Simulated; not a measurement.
# La2InNi2 (P4/mbm): energies of magnetic orders

Which of a few magnetic orders of La2InNi2 (P4/mbm) is lowest at one geometry?

Method: DFT r²SCAN, scalar-relativistic, plane waves, PAW.

### 1 The structure to begin with

It takes space group P4/mbm (No. 127, tetragonal). The conventional cell has a = 7.634 Å, b = 7.634 Å, c = 3.864 Å, α = 90.00°, β = 90.00°, γ = 90.00°. La (site symmetry m2m) has 6 Ni at 2.94 to 3.00 Å as nearest neighbours. Around In (site symmetry 4/m) lie 4 Ni at 3.06 Å and 8 La at 3.41 Å. Around Ni (site symmetry m2m) lie 1 Ni at 2.53 Å.

Coordinates:

```cif
data_structure
_symmetry_space_group_name_H-M 'P4/mbm'
_symmetry_Int_Tables_number 127
_cell_length_a 7.6342
_cell_length_b 7.6342
_cell_length_c 3.8639
_cell_angle_alpha 90.000
_cell_angle_beta 90.000
_cell_angle_gamma 90.000
_cell_volume 225.20
loop_
_atom_site_label
_atom_site_type_symbol
_atom_site_symmetry_multiplicity
_atom_site_Wyckoff_symbol
_atom_site_fract_x
_atom_site_fract_y
_atom_site_fract_z
_atom_site_occupancy
La1 La 4 h 0.17752 0.67752 0.50000 1
In1 In 2 a 0.50000 0.50000 0.00000 1
Ni1 Ni 4 g 0.61698 0.11698 0.00000 1
```

An earlier run at r²SCAN left this cell at 22.520 Å³/atom and 0.07 GPa (6×6×10 mesh).

### 2 Antiferromagnetic, in the cell as typed

The input, input.yaml:

```yaml
crystal:
  lattice:
    - [7.6342399742, 0.0, 0.0]
    - [0.0, 7.6342399742, 0.0]
    - [0.0, 0.0, 3.8639430513]
  atoms:
    - { symbol: La, position: [0.1775213504, 0.6775213504, 0.5] }
    - { symbol: La, position: [0.8224786496, 0.3224786496, 0.5] }
    - { symbol: La, position: [0.3224786496, 0.1775213504, 0.5] }
    - { symbol: La, position: [0.6775213504, 0.8224786496, 0.5] }
    - { symbol: In, position: [0.5, 0.5, 0.0] }
    - { symbol: In, position: [0.0, 0.0, 0.0] }
    - { symbol: Ni, position: [0.6169785006, 0.1169785006, 0.0], spin: 0.8 }
    - { symbol: Ni, position: [0.3830214994, 0.8830214994, 0.0], spin: 0.8 }
    - { symbol: Ni, position: [0.8830214994, 0.6169785006, 0.0], spin: -0.8 }
    - { symbol: Ni, position: [0.1169785006, 0.3830214994, 0.0], spin: -0.8 }
basis:
  ecutwfc: 500
  ecutrho_ratio: 4
kpoints:
  mp_grid: { grid: [6, 6, 10] }
hamiltonian:
  xc: r2scan
scf:
  occupations: { method: gaussian, width: 0.05 }
  lower_state_search: "off"
output:
  forces: true
  stress: true
  eigenvalues: true
  populations: true
magnetization:
  spin_polarized: true
```

Run with:

```
$ dft run input.yaml --threads 8 --pin off --max-ram 22528MiB --backend cpu --events-out ev --progress --plain --runs-dir out
```

What it wrote (excerpt; [...] marks lines left out):

```text
Warning: RAYON_NUM_THREADS=8 ignored (pool sized by the plan → 8); use --threads N
La: projections on atomic orbitals take those of the free atom [Kr 4d10] 4f0 5s2 5p6 5d1 6s2, of charge +0.00 (hamiltonian.pseudopotentials.projection_atoms); the dataset's partial waves leave at most 1.9e-5 of an orbital's norm unspanned inside its sphere
[...]
Pseudopotentials: kind: paw
Pseudopotential: La, paw, valence charge 11, recommended cutoff 500 eV (meta_gga), La.paw
Pseudopotential: In, paw, valence charge 13, recommended cutoff 500 eV (meta_gga), In.paw
Pseudopotential: Ni, paw, valence charge 18, recommended cutoff 500 eV (meta_gga), Ni.paw
Functional definition: r2SCAN
[...]
Crystal: 10 atoms, lattice volume = 225.197 Å³
Basis set: ecut = 500 eV, 5703 PW (Γ), exchange–correlation on 240×240×120 points (64 copies of the dense FFT grid, shifted against one another)
Bands: 88, of which v1, the nominal top of the filled ones, is band 71 counted from 1 (70 counted from 0)
Symmetry: 8 space group operations
Space group: Cmmm (ITA 65), of the structure as read, at distance tolerance 6.1e-5 Å
Magnetic group: BNS 127.390 (UNI 1050), of the structure as read, at distance tolerance 6.1e-5 Å
k-points: 78 of 360
[...]
Starting moments: Σ|m| = 3.2 μB on 4 of 10 sites
Starting magnetic order: altermagnet, d-wave, planar spin-momentum locking; spin-degenerate planes through Γ normal to [0 1 0], [1 0 0] of the run's lattice
[...]
WARN: the starting moments were not kept: the SCF closed with an absolute magnetisation of 4.3e-5 μB, where they sum to 3.2 μB in size (4 sites). That is at most 0.1 of that sum. Measured as dr2_m measures the in/out step, that magnetisation stands 6.3e-11 eV from none, at or under the [...]
this state was not tested for a lower state beside it, because the mixer in use, unlike msr1, does not test its closes by its own steps (another_mixer; see scf.mixing.algorithm and scf.lower_state_search)
SCF converged after 27 iterations
Magnetization: -0.0000 μB (71.0000 up, 71.0000 down)
Absolute magnetization: 0.0000 μB (∫|ρ↑−ρ↓|, with the PAW one-centre terms)
Spin contamination: 0.0000 ħ² per cell (⟨S²⟩ above its minimum at these occupations)
[...]
Free energy (F): -59667.876123 eV
[...]
E sigma→0 (E₀):  -59667.872109 eV
Entropy (-TS):   -0.008027 eV (-0.803 meV/atom)
Fermi energy:    13.135128 eV
[...]
--- Forces (eV/Å), atoms counted from 1 ---
  atom   1  La    -0.00004940    -0.00004940     0.00000000
  atom   2  La     0.00004940     0.00004940    -0.00000000
  atom   3  La     0.00004947    -0.00004947    -0.00000000
  atom   4  La    -0.00004947     0.00004947     0.00000000
  atom   5  In     0.00000000     0.00000000    -0.00000000
  atom   6  In    -0.00000000    -0.00000000     0.00000000
  atom   7  Ni     0.00099973     0.00099973    -0.00000000
  atom   8  Ni    -0.00099973    -0.00099973     0.00000000
[...]
--- Stress (GPa, compression-positive) ---
        0.075779       0.000000       0.000000
        0.000000       0.075779       0.000000
        0.000000       0.000000       0.067713
  P = ⅓ Tr σ = 0.0731 GPa (0.731 kbar)
--- Band table (eV; the first three rows and the last of 156) ---
[...]
--- Löwdin populations: 10 sites ---
  site symbol       q [e]    m [muB]
     0     La     10.9912     0.0000
     1     La     10.9912     0.0000
     2     La     10.9912    -0.0000
     3     La     10.9912    -0.0000
     4     In     13.4118     0.0000
     5     In     13.4118     0.0000
     6     Ni     17.6788    -0.0000
     7     Ni     17.6788    -0.0000
     8     Ni     17.6788     0.0000
     9     Ni     17.6788     0.0000
  spilling = 0.003495 (of n_electrons = 142.000000)
```

Wall time 5.6 min (8 threads of AMD EPYC 7R43 (Zen 3), shared host); peak memory 4 GiB.

This gives: volume 22.520 Å³/atom, pressure 0.07 GPa, no gap, no moment left.

In this order, neighbours among magnetic atoms: 1 of 1 parallel, 2 of 6 parallel (shell by shell, nearest first).

### 3 Antiferromagnetic, in the cell as typed

input.yaml: that of step 2 with these lines changed.

```diff
@@ -13,4 +13,4 @@
     - { symbol: Ni, position: [0.6169785006, 0.1169785006, 0.0], spin: 0.8 }
-    - { symbol: Ni, position: [0.3830214994, 0.8830214994, 0.0], spin: 0.8 }
-    - { symbol: Ni, position: [0.8830214994, 0.6169785006, 0.0], spin: -0.8 }
+    - { symbol: Ni, position: [0.3830214994, 0.8830214994, 0.0], spin: -0.8 }
+    - { symbol: Ni, position: [0.8830214994, 0.6169785006, 0.0], spin: 0.8 }
     - { symbol: Ni, position: [0.1169785006, 0.3830214994, 0.0], spin: -0.8 }
```

Run with:

```
$ dft run input.yaml --threads 8 --pin off --max-ram 22528MiB --backend cpu --events-out ev --progress --plain --runs-dir out
```

What it wrote (excerpt; [...] marks lines left out):

```text
Warning: RAYON_NUM_THREADS=8 ignored (pool sized by the plan → 8); use --threads N
La: projections on atomic orbitals take those of the free atom [Kr 4d10] 4f0 5s2 5p6 5d1 6s2, of charge +0.00 (hamiltonian.pseudopotentials.projection_atoms); the dataset's partial waves leave at most 1.9e-5 of an orbital's norm unspanned inside its sphere
[...]
Pseudopotentials: kind: paw
Pseudopotential: La, paw, valence charge 11, recommended cutoff 500 eV (meta_gga), La.paw
Pseudopotential: In, paw, valence charge 13, recommended cutoff 500 eV (meta_gga), In.paw
Pseudopotential: Ni, paw, valence charge 18, recommended cutoff 500 eV (meta_gga), Ni.paw
Functional definition: r2SCAN
[...]
Crystal: 10 atoms, lattice volume = 225.197 Å³
Basis set: ecut = 500 eV, 5703 PW (Γ), exchange–correlation on 240×240×120 points (64 copies of the dense FFT grid, shifted against one another)
Bands: 88, of which v1, the nominal top of the filled ones, is band 71 counted from 1 (70 counted from 0)
Symmetry: 4 space group operations
[...]
WARN: the starting moments were not kept: the SCF closed with an absolute magnetisation of 1.2e-4 μB, where they sum to 3.2 μB in size (4 sites). That is at most 0.1 of that sum. Measured as dr2_m measures the in/out step, that magnetisation stands 6.9e-10 eV from none, at or under the [...]
  atom   1  La    -0.00004746    -0.00004770     0.00000000
  atom   2  La     0.00004820     0.00004777     0.00000000
  atom   3  La     0.00004746    -0.00004770    -0.00000000
  atom   4  La    -0.00004820     0.00004777     0.00000000
  atom   5  In     0.00000004    -0.00000004    -0.00000000
  atom   6  In    -0.00000004    -0.00000004     0.00000000
  atom   7  Ni     0.00099986     0.00099977    -0.00000000
  atom   8  Ni    -0.00099996    -0.00099993     0.00000000
[...]
--- Stress (GPa, compression-positive) ---
        0.075744      -0.000000       0.000000
       -0.000000       0.075745       0.000000
        0.000000       0.000000       0.067691
  P = ⅓ Tr σ = 0.0731 GPa (0.731 kbar)
--- Band table (eV; the first three rows and the last of 192) ---
[...]
--- Löwdin populations: 10 sites ---
  site symbol       q [e]    m [muB]
     0     La     10.9912    -0.0000
     1     La     10.9912     0.0000
     2     La     10.9912    -0.0000
     3     La     10.9912     0.0000
     4     In     13.4118     0.0000
     5     In     13.4118     0.0000
     6     Ni     17.6788    -0.0000
     7     Ni     17.6788     0.0000
     8     Ni     17.6788    -0.0000
     9     Ni     17.6788     0.0000
  spilling = 0.003495 (of n_electrons = 142.000000)
```

Wall time 8.1 min (8 threads of AMD EPYC 7R43 (Zen 3), shared host); peak memory 4 GiB.

Read off: volume 22.520 Å³/atom, pressure 0.07 GPa, metallic, no moment left.

In this order, neighbours among magnetic atoms: 0 of 1 parallel, 4 of 6 parallel (shell by shell, nearest first).

### 4 No spin polarisation

The input, input.yaml:

```yaml
crystal:
  lattice:
    - [7.6342399742, 0.0, 0.0]
    - [0.0, 7.6342399742, 0.0]
    - [0.0, 0.0, 3.8639430513]
  atoms:
    - { symbol: La, position: [0.1775213504, 0.6775213504, 0.5] }
    - { symbol: La, position: [0.8224786496, 0.3224786496, 0.5] }
    - { symbol: La, position: [0.3224786496, 0.1775213504, 0.5] }
    - { symbol: La, position: [0.6775213504, 0.8224786496, 0.5] }
    - { symbol: In, position: [0.5, 0.5, 0.0] }
    - { symbol: In, position: [0.0, 0.0, 0.0] }
    - { symbol: Ni, position: [0.6169785006, 0.1169785006, 0.0] }
    - { symbol: Ni, position: [0.3830214994, 0.8830214994, 0.0] }
    - { symbol: Ni, position: [0.8830214994, 0.6169785006, 0.0] }
    - { symbol: Ni, position: [0.1169785006, 0.3830214994, 0.0] }
basis:
  ecutwfc: 500
  ecutrho_ratio: 4
kpoints:
  mp_grid: { grid: [6, 6, 10] }
hamiltonian:
  xc: r2scan
scf:
  occupations: { method: gaussian, width: 0.05 }
output:
  forces: true
  stress: true
  eigenvalues: true
```

Run with:

```
$ dft run input.yaml --threads 8 --pin off --max-ram 22528MiB --backend cpu --events-out ev --progress --plain --runs-dir out
```

What it wrote (excerpt; [...] marks lines left out):

```text
Warning: RAYON_NUM_THREADS=8 ignored (pool sized by the plan → 8); use --threads N
[...]
Pseudopotentials: kind: paw
Pseudopotential: La, paw, valence charge 11, recommended cutoff 500 eV (meta_gga), La.paw
Pseudopotential: In, paw, valence charge 13, recommended cutoff 500 eV (meta_gga), In.paw
Pseudopotential: Ni, paw, valence charge 18, recommended cutoff 500 eV (meta_gga), Ni.paw
Functional definition: r2SCAN
[...]
Crystal: 10 atoms, lattice volume = 225.197 Å³
Basis set: ecut = 500 eV, 5703 PW (Γ), exchange–correlation on 240×240×120 points (64 copies of the dense FFT grid, shifted against one another)
Bands: 86, of which v1, the nominal top of the filled ones, is band 71 counted from 1 (70 counted from 0)
Symmetry: 16 space group operations
Space group: P4/mbm (ITA 127), of the structure as read, at distance tolerance 6.1e-5 Å
k-points: 60 of 360
[...]
SCF converged after 11 iterations
Free energy (F): -59667.876123 eV
[...]
E sigma→0 (E₀):  -59667.872110 eV
Entropy (-TS):   -0.008027 eV (-0.803 meV/atom)
Fermi energy:    13.135128 eV
[...]
--- Forces (eV/Å), atoms counted from 1 ---
  atom   1  La    -0.00004081    -0.00004081     0.00000000
  atom   2  La     0.00004081     0.00004081    -0.00000000
  atom   3  La     0.00004081    -0.00004081     0.00000000
  atom   4  La    -0.00004081     0.00004081    -0.00000000
  atom   5  In     0.00000000    -0.00000000    -0.00000000
  atom   6  In    -0.00000000    -0.00000000     0.00000000
  atom   7  Ni     0.00099317     0.00099317    -0.00000000
  atom   8  Ni    -0.00099317    -0.00099317     0.00000000
[...]
--- Stress (GPa, compression-positive) ---
        0.075871       0.000000       0.000000
        0.000000       0.075871       0.000000
        0.000000       0.000000       0.067625
  P = ⅓ Tr σ = 0.0731 GPa (0.731 kbar)
--- Band table (eV; the first three rows and the last of 60) ---
[...]
```

It took 64 s on 8 threads of AMD EPYC 7R43 (Zen 3), shared host; peak memory 2.7 GiB.

Read off: volume 22.520 Å³/atom, pressure 0.07 GPa, no gap.

### 5 Comparison

Orders of one name are numbered as they were run above.

| order | above the lowest (meV/atom) | largest moment (μB) | pressure (GPa) | gap on the mesh (eV) | order kept |
| --- | --- | --- | --- | --- | --- |
| ferromagnetic | 0.0 | 0.00 | 0.1 | 0.00 | no |
| antiferromagnetic, in the cell as typed (1) | 0.0 | 0.00 | 0.1 | 0.00 | no |
| antiferromagnetic, in the cell as typed (2) | 0.0 | 0.00 | 0.1 | 0.00 | no |
| no spin polarisation | 0.0 | 0.00 | 0.1 | 0.00 | yes |

The first row is the run of the earlier session that started with parallel moments (-5966.7872 eV/atom).

The work goes on in this order: no spin polarisation, the lowest.

### 6 Seeking zero pressure in the chosen order

input.yaml: that of step 4 with these lines changed.

```diff
@@ -29 +29,5 @@
   eigenvalues: true
+relax:
+  f_tol: 0.01
+  max_steps: 30
+  cell: { stress_tol: 0.05 }
```

Run with:

```
$ dft run input.yaml --threads 8 --pin off --max-ram 22528MiB --backend cpu --events-out ev --progress --plain --runs-dir out
```

What it wrote (excerpt; [...] marks lines left out):

```text
Warning: RAYON_NUM_THREADS=8 ignored (pool sized by the plan → 8); use --threads N
[...]
Pseudopotentials: kind: paw
Pseudopotential: La, paw, valence charge 11, recommended cutoff 500 eV (meta_gga), La.paw
Pseudopotential: In, paw, valence charge 13, recommended cutoff 500 eV (meta_gga), In.paw
Pseudopotential: Ni, paw, valence charge 18, recommended cutoff 500 eV (meta_gga), Ni.paw
Functional definition: r2SCAN
[...]
Crystal: 10 atoms, lattice volume = 225.197 Å³
Basis set: ecut = 500 eV, 5703 PW (Γ), exchange–correlation on 240×240×120 points (64 copies of the dense FFT grid, shifted against one another)
Bands: 86, of which v1, the nominal top of the filled ones, is band 71 counted from 1 (70 counted from 0)
Symmetry: 16 space group operations
Space group: P4/mbm (ITA 127), of the structure as read, at distance tolerance 6.1e-5 Å
k-points: 60 of 360
[...]
    - [5.286483862481199e-35, 7.637285303028754, -7.552119803544573e-35]
    - [-3.6694841266012354e-34, -3.8223792985429537e-35, 3.864871255183359]
  atoms:
    - { symbol: La, position: [0.1775266588540152, 0.6775266588540151, 0.49999999999999994] }
    - { symbol: La, position: [0.8224733411459847, 0.32247334114598475, 0.49999999999999994] }
    - { symbol: La, position: [0.32247334114598475, 0.1775266588540152, 0.49999999999999994] }
    - { symbol: La, position: [0.6775266588540151, 0.8224733411459847, 0.49999999999999994] }
    - { symbol: In, position: [0.5, 0.5, -3.748008241803199e-36] }
    - { symbol: In, position: [7.98853224530726e-22, -8.876146939230812e-23, -4.818867739461249e-36] }
    - { symbol: Ni, position: [0.616953701429757, 0.1169537014297571, 3.110360086379532e-35] }
    - { symbol: Ni, position: [0.38304629857024286, 0.8830462985702427, -7.836744505588509e-36] }
    - { symbol: Ni, position: [0.8830462985702427, 0.616953701429757, 1.552746271604179e-35] }
    - { symbol: Ni, position: [0.1169537014297571, 0.38304629857024286, -2.2634075745954356e-35] }
```

It took 3.4 min on 8 threads of AMD EPYC 7R43 (Zen 3), shared host; peak memory 2.7 GiB.

How the relaxation went:

| step | energy from step 1 (meV/atom) | largest force component (eV/Å) | pressure (GPa) | volume (Å³/atom) |
| --- | --- | --- | --- | --- |
| 1 | 0.0 | 0.001 | 0.07 | 22.520 |
| 2 | 0.0 | 0.001 | -0.05 | 22.559 |
| 3 | 0.0 | 0.000 | 0.00 | 22.543 |
| 4 | 0.0 | 0.000 | 0.00 | 22.543 |

Step 1 is the start. Step 4 repeats the geometry before it on a plane-wave basis chosen anew for the final cell, which leaves the energy as it was.

In short: volume 22.543 Å³/atom, pressure 0.00 GPa, metallic.

### 7 Results

| quantity | value |
| --- | --- |
| orders tried | 4 |
| lowest | no spin polarisation |
| largest moment there | 0.00 μB |
| volume in the chosen order | 22.54 Å³/atom at 0.00 GPa |

Of the orders that kept their pattern, the lowest is: no spin polarisation. Where the order wasn't kept, moments died or turned during the run, so that row belongs to another state than the one started. Only these orders were tried, at zero temperature; the one found in experiment may not be among them. A run loses the moments it was seeded with; other starts can end magnetic.
